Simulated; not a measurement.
# Al3GaN4: F on a N site, part 3 of 4

What does F on a N site do to the electrons of Al3GaN4 (P-43m host)? The defect is relaxed in a supercell and its densities are compared with the perfect crystal's.

DFT PBE, scalar-relativistic, plane waves, PAW.

### 4 The neutral defect

input.yaml reads:

```yaml
crystal:
  lattice:
    - [8.802877, 0.0, 0.0]
    - [0.0, 8.802877, 0.0]
    - [0.0, 0.0, 8.802877]
  atoms:
    - { symbol: Al, position: [0.2599112124, 0.259633734, -0.0163920292], spin: 0.2 }
    - { symbol: Al, position: [0.2490053698, 0.2487190671, 0.5000089295] }
    - { symbol: Al, position: [0.2515506714, 0.7491989896, -0.0027136778] }
    - { symbol: Al, position: [0.2485893364, 0.7551755683, 0.5016899953] }
    - { symbol: Al, position: [0.7494996129, 0.2512593085, -0.0027165652] }
    - { symbol: Al, position: [0.7554698969, 0.24829839, 0.5016827185] }
    - { symbol: Al, position: [0.7457555536, 0.7454570411, -0.0005756769] }
    - { symbol: Al, position: [0.7503973493, 0.7501052363, 0.4975755971] }
    - { symbol: Al, position: [0.2518782788, 0.0010812696, 0.2471767047] }
    - { symbol: Al, position: [0.2493726269, -0.0017995133, 0.7485325318] }
    - { symbol: Al, position: [0.2350984636, 0.5149866206, 0.2708330008], spin: 0.2 }
    - { symbol: Al, position: [0.2491076553, 0.5023384761, 0.7459958487] }
    - { symbol: Al, position: [0.7518186173, -0.0022661575, 0.2474539768] }
    - { symbol: Al, position: [0.7513082106, -0.0012923262, 0.7503281733] }
    - { symbol: Al, position: [0.7475158272, 0.4990284063, 0.2461420986] }
    - { symbol: Al, position: [0.750788802, 0.5007965779, 0.749180756] }
    - { symbol: Al, position: [0.0013789602, 0.2515888867, 0.2471746102] }
    - { symbol: Al, position: [-0.0015052568, 0.2490832042, 0.7485340666] }
    - { symbol: Al, position: [-0.0019751431, 0.7515239783, 0.2474555509] }
    - { symbol: Al, position: [-0.000996172, 0.751011376, 0.7503294768] }
    - { symbol: Al, position: [0.5152629877, 0.2348242278, 0.2708126279], spin: 0.2 }
    - { symbol: Al, position: [0.5026369333, 0.2488229604, 0.7459940936] }
    - { symbol: Al, position: [0.499322563, 0.7472213151, 0.246146484] }
    - { symbol: Al, position: [0.5010935427, 0.7504927327, 0.7491803293] }
    - { symbol: Ga, position: [0.0036737462, 0.0033794948, -0.0002333815] }
    - { symbol: Ga, position: [-0.0002910771, -0.000586591, 0.4980842468] }
    - { symbol: Ga, position: [-0.0005045775, 0.4988421163, -0.0022518737] }
    - { symbol: Ga, position: [-0.0060922432, 0.5022452061, 0.5020744431] }
    - { symbol: Ga, position: [0.4991376366, -0.0007957132, -0.0022528458] }
    - { symbol: Ga, position: [0.5025359006, -0.0063787272, 0.5020688436] }
    - { symbol: Ga, position: [0.4803036534, 0.4799933392, -0.011636038], spin: 0.2 }
    - { symbol: Ga, position: [0.5017627171, 0.501466346, 0.5007722951] }
    - { symbol: F, position: [0.3708113713, 0.370548536, 0.2336811409], spin: 0.2 }
    - { symbol: "N", position: [0.3722507305, 0.3719589548, 0.6252380958] }
    - { symbol: "N", position: [0.3718860565, 0.8716369622, 0.1259721874] }
    - { symbol: "N", position: [0.3723973391, 0.871920568, 0.6284154146] }
    - { symbol: "N", position: [0.8719320852, 0.3715897803, 0.125972178] }
    - { symbol: "N", position: [0.8722135165, 0.3721025177, 0.6284152972] }
    - { symbol: "N", position: [0.8720990757, 0.8718045753, 0.1241496741] }
    - { symbol: "N", position: [0.8721034478, 0.8718077513, 0.6262074763] }
    - { symbol: "N", position: [0.3732909445, 0.1202827973, 0.3772741059] }
    - { symbol: "N", position: [0.3748411297, 0.1236942032, 0.8651018269] }
    - { symbol: "N", position: [0.371924611, 0.63435475, 0.3770304765] }
    - { symbol: "N", position: [0.3697265078, 0.6328429793, 0.8644157487] }
    - { symbol: "N", position: [0.8735853032, 0.1269977982, 0.3682336863] }
    - { symbol: "N", position: [0.8726636443, 0.1270839467, 0.8723100561] }
    - { symbol: "N", position: [0.8703860246, 0.6284672327, 0.3680369656] }
    - { symbol: "N", position: [0.8721669158, 0.6283625238, 0.8718603672] }
    - { symbol: "N", position: [0.1205699842, 0.3730036687, 0.3772781251] }
    - { symbol: "N", position: [0.1239776633, 0.3745541, 0.8650971091] }
    - { symbol: "N", position: [0.1272933554, 0.8732869391, 0.3682354365] }
    - { symbol: "N", position: [0.1273799827, 0.8723704935, 0.8723104187] }
    - { symbol: "N", position: [0.6346477947, 0.3716317177, 0.3770269095] }
    - { symbol: "N", position: [0.6331492802, 0.3694250412, 0.864408836] }
    - { symbol: "N", position: [0.6287607179, 0.8700964042, 0.3680375195] }
    - { symbol: "N", position: [0.6286589469, 0.871872182, 0.8718621353] }
    - { symbol: "N", position: [0.1378171503, 0.1375199855, 0.1237595097] }
    - { symbol: "N", position: [0.1268621147, 0.1265691687, 0.6271796026] }
    - { symbol: "N", position: [0.1287951575, 0.6266913567, 0.1272863335] }
    - { symbol: "N", position: [0.1253381434, 0.6306289532, 0.6253097265] }
    - { symbol: "N", position: [0.626986298, 0.1285051235, 0.1272846547] }
    - { symbol: "N", position: [0.6309231788, 0.1250463294, 0.6253092081] }
    - { symbol: "N", position: [0.6195561113, 0.6192662279, 0.122781979] }
    - { symbol: "N", position: [0.6297713571, 0.6294780299, 0.6269105552] }
magnetization:
  spin_polarized: true
basis:
  ecutwfc: 420
  fft_grid_basis: typed
kpoints:
  mp_grid: { grid: [2, 2, 2] }
hamiltonian:
  xc: pbe
  pseudopotentials: { kind: paw }
scf:
  occupations: { method: gaussian, width: 0.05 }
output:
  forces: true
  stress: false
  eigenvalues: true
  bader: true
  write_density: true
  volumetric_format: npy
  populations: true
```

Launch:

```console
> dft run input.yaml --threads 8 --pin off --max-ram 16384MiB --backend cpu --events-out ev --progress --plain --runs-dir out
```

Log, shortened:

```text
Warning: RAYON_NUM_THREADS=8 ignored (pool sized by the plan → 8); use --threads N
[...]
Pseudopotentials: kind: paw
Pseudopotential: Al, paw, valence charge 3, recommended cutoff 420 eV (normal), Al.paw
Pseudopotential: Ga, paw, valence charge 13, recommended cutoff 420 eV (normal), Ga.paw
Pseudopotential: F, paw, valence charge 7, recommended cutoff 420 eV (normal), F.paw
Pseudopotential: N, paw, valence charge 5, recommended cutoff 420 eV (normal), N.paw
Functional definition: PBE
[...]
Crystal: 64 atoms, lattice volume = 682.141 Å³
[...]
WARN: the starting moments were not kept: the SCF closed with an absolute magnetisation of 2.7e-5 μB, where they sum to 1 μB in size (5 sites). That is at most 0.1 of that sum. Measured as dr2_m measures the in/out step, that magnetisation stands 3.4e-11 eV from none, at or under the [...]
    50      N     -2.2011     0.0020     0.0000
    51      N     -2.2006     0.0021     0.0000
    52      N     -2.2093     0.0018     0.0000
    53      N     -2.2237     0.0012     0.0000
    54      N     -2.2025     0.0020     0.0000
    55      N     -2.2031     0.0020     0.0000
    56      N     -2.1874     0.0016     0.0000
    57      N     -2.2003     0.0020     0.0000
    58      N     -2.2254     0.0019     0.0000
    59      N     -2.2012     0.0020     0.0000
    60      N     -2.2253     0.0019     0.0000
    61      N     -2.2012     0.0020     0.0000
    62      N     -2.2168     0.0004     0.0000
    63      N     -2.2008     0.0021     0.0000
  estimated error of the sums over rays = 5.6e-4 e
```

Wall time 93 s (8 threads of AMD EPYC 9R45 (Zen 5), shared host); peak memory 6.2 GiB.

Density of the defect cell less that of the perfect one in a lattice plane of the grid's cell (edges 8.80 and 8.80 Å, at 0.369 of the third edge), which holds F and N.

Ten even steps from '0' (-3.17 e/Å³) to '9' (10.64 e/Å³):
```
222222222222222222222222
222222222222222222222222
222222222222222222222222
222222222222222222222222
222222222222222222222222
222222222222222222222222
222222222222222222222222
222222222222222222222222
222222222222222222222222
222222222222222222222222
222222222222222222222222
222222222222222222222222
222212222222222222222222
222222223332222222222222
222222236952222222222222
222222224742222222222222
222222210001222222222222
222222210001222222222222
222222221112222222222222
222222222222222222222222
```
Columns run along the first of these edges and rows up along the second, over one cell in 24 and 20 even steps from the bottom left corner. Atoms in the plane (fractional): F at (0.37, 0.23), N at (0.37, 0.63), N at (0.87, 0.13), N at (0.87, 0.63), N at (0.12, 0.38), N at (0.12, 0.87), N at (0.63, 0.38), N at (0.63, 0.86).

### 5 Energy-resolved densities of the defect cell

input.yaml: that of step 4 with these lines changed.

```diff
@@ -6,3 +6,3 @@
   atoms:
-    - { symbol: Al, position: [0.2599112124, 0.259633734, -0.0163920292], spin: 0.2 }
+    - { symbol: Al, position: [0.2599112124, 0.259633734, -0.0163920292] }
     - { symbol: Al, position: [0.2490053698, 0.2487190671, 0.5000089295] }
@@ -16,3 +16,3 @@
     - { symbol: Al, position: [0.2493726269, -0.0017995133, 0.7485325318] }
-    - { symbol: Al, position: [0.2350984636, 0.5149866206, 0.2708330008], spin: 0.2 }
+    - { symbol: Al, position: [0.2350984636, 0.5149866206, 0.2708330008] }
     - { symbol: Al, position: [0.2491076553, 0.5023384761, 0.7459958487] }
@@ -26,3 +26,3 @@
     - { symbol: Al, position: [-0.000996172, 0.751011376, 0.7503294768] }
-    - { symbol: Al, position: [0.5152629877, 0.2348242278, 0.2708126279], spin: 0.2 }
+    - { symbol: Al, position: [0.5152629877, 0.2348242278, 0.2708126279] }
     - { symbol: Al, position: [0.5026369333, 0.2488229604, 0.7459940936] }
@@ -36,5 +36,5 @@
     - { symbol: Ga, position: [0.5025359006, -0.0063787272, 0.5020688436] }
-    - { symbol: Ga, position: [0.4803036534, 0.4799933392, -0.011636038], spin: 0.2 }
+    - { symbol: Ga, position: [0.4803036534, 0.4799933392, -0.011636038] }
     - { symbol: Ga, position: [0.5017627171, 0.501466346, 0.5007722951] }
-    - { symbol: F, position: [0.3708113713, 0.370548536, 0.2336811409], spin: 0.2 }
+    - { symbol: F, position: [0.3708113713, 0.370548536, 0.2336811409] }
     - { symbol: "N", position: [0.3722507305, 0.3719589548, 0.6252380958] }
@@ -82,2 +82,3 @@
   occupations: { method: gaussian, width: 0.05 }
+  n_extra_bands: 23
 output:
@@ -86,5 +87,20 @@
   eigenvalues: true
-  bader: true
-  write_density: true
+  bader: false
+  write_density: false
   volumetric_format: npy
   populations: true
+  band_densities:
+    - { e_range: [-1.32, -0.71] }
+    - { e_range: [0.7, 1.31] }
+    - { e_range: [-1.05, -0.69] }
+  dos:
+    e_range: [-30, 8]
+    de: 0.02
+    method: { smearing: { sigma: 0.03, scheme: gaussian } }
+    projected: { site_lists: { Al: [Al], F: [F], Ga: [Ga], "N": ["N"] } }
+checkpoint:
+  read: start.run
+  write: ck
+  compress: false
+  write_wavefunctions: false
+  write_every: 100000
```

Launch:

```console
> dft run input.yaml --threads 8 --pin off --max-ram 16384MiB --backend cpu --events-out ev --progress --plain --runs-dir out
```

Log, shortened:

```text
Warning: checkpoint.read: spin seed differs: saved 54f4f8cb6a10…, current ec00cef56297…; the loaded state replaces the seed-built initial guess (but the starting_ns of a DFT+U solve that opens without the state's occupation matrices), so the run may converge into the producing seed's [...]
Warning: RAYON_NUM_THREADS=8 ignored (pool sized by the plan → 8); use --threads N
scf.n_extra_bands = 23 over 169 filled bands (N_el = 338.0): the run solves 192 bands
[...]
[... 2 set-up lines as earlier in the session ...]
[...]
    56      N      5.9158    -0.0000
    57      N      5.9432    -0.0000
    58      N      5.9392    -0.0000
    59      N      5.9424     0.0000
    60      N      5.9392    -0.0000
    61      N      5.9424     0.0000
    62      N      5.9260    -0.0000
    63      N      5.9444     0.0000
  spilling = 0.005175 (of n_electrons = 338.000000)
--- Band densities, each state counted as filled ---
  window                                       electrons  max residual (eV)  cut levels
  e_range: [-1.32, -0.71]            1.000000 + 1.000000             5.0e-7           0
  e_range: [0.7, 1.31]               0.375000 + 0.375000             3.9e-5           0
  e_range: [-1.05, -0.69]            1.000000 + 1.000000             5.0e-7           0
```

It took 12 s on 8 threads of AMD EPYC 9R45 (Zen 5), shared host; peak memory 5.7 GiB.

A state near the Fermi level.

- The state is localised: about 70 % lies on the atoms within 3.2 Å of the site, which are 25 % of all atoms; mostly on one Ga atom 1.8 Å from the site (30 %), one F atom 0.9 Å from the site (10 %), one Al atom 1.9 Å from the site (10 %) and two N atoms 3.3 Å from the site (20 % together).
- Its character is N 2p (35 %), Ga 4p (20 %) and Al 3p (20 %).
- The window holds 2 spin-orbitals, filled.
- The perfect supercell's gap is 3.5 eV at this level.

(Part 3 of 4 ends here.)
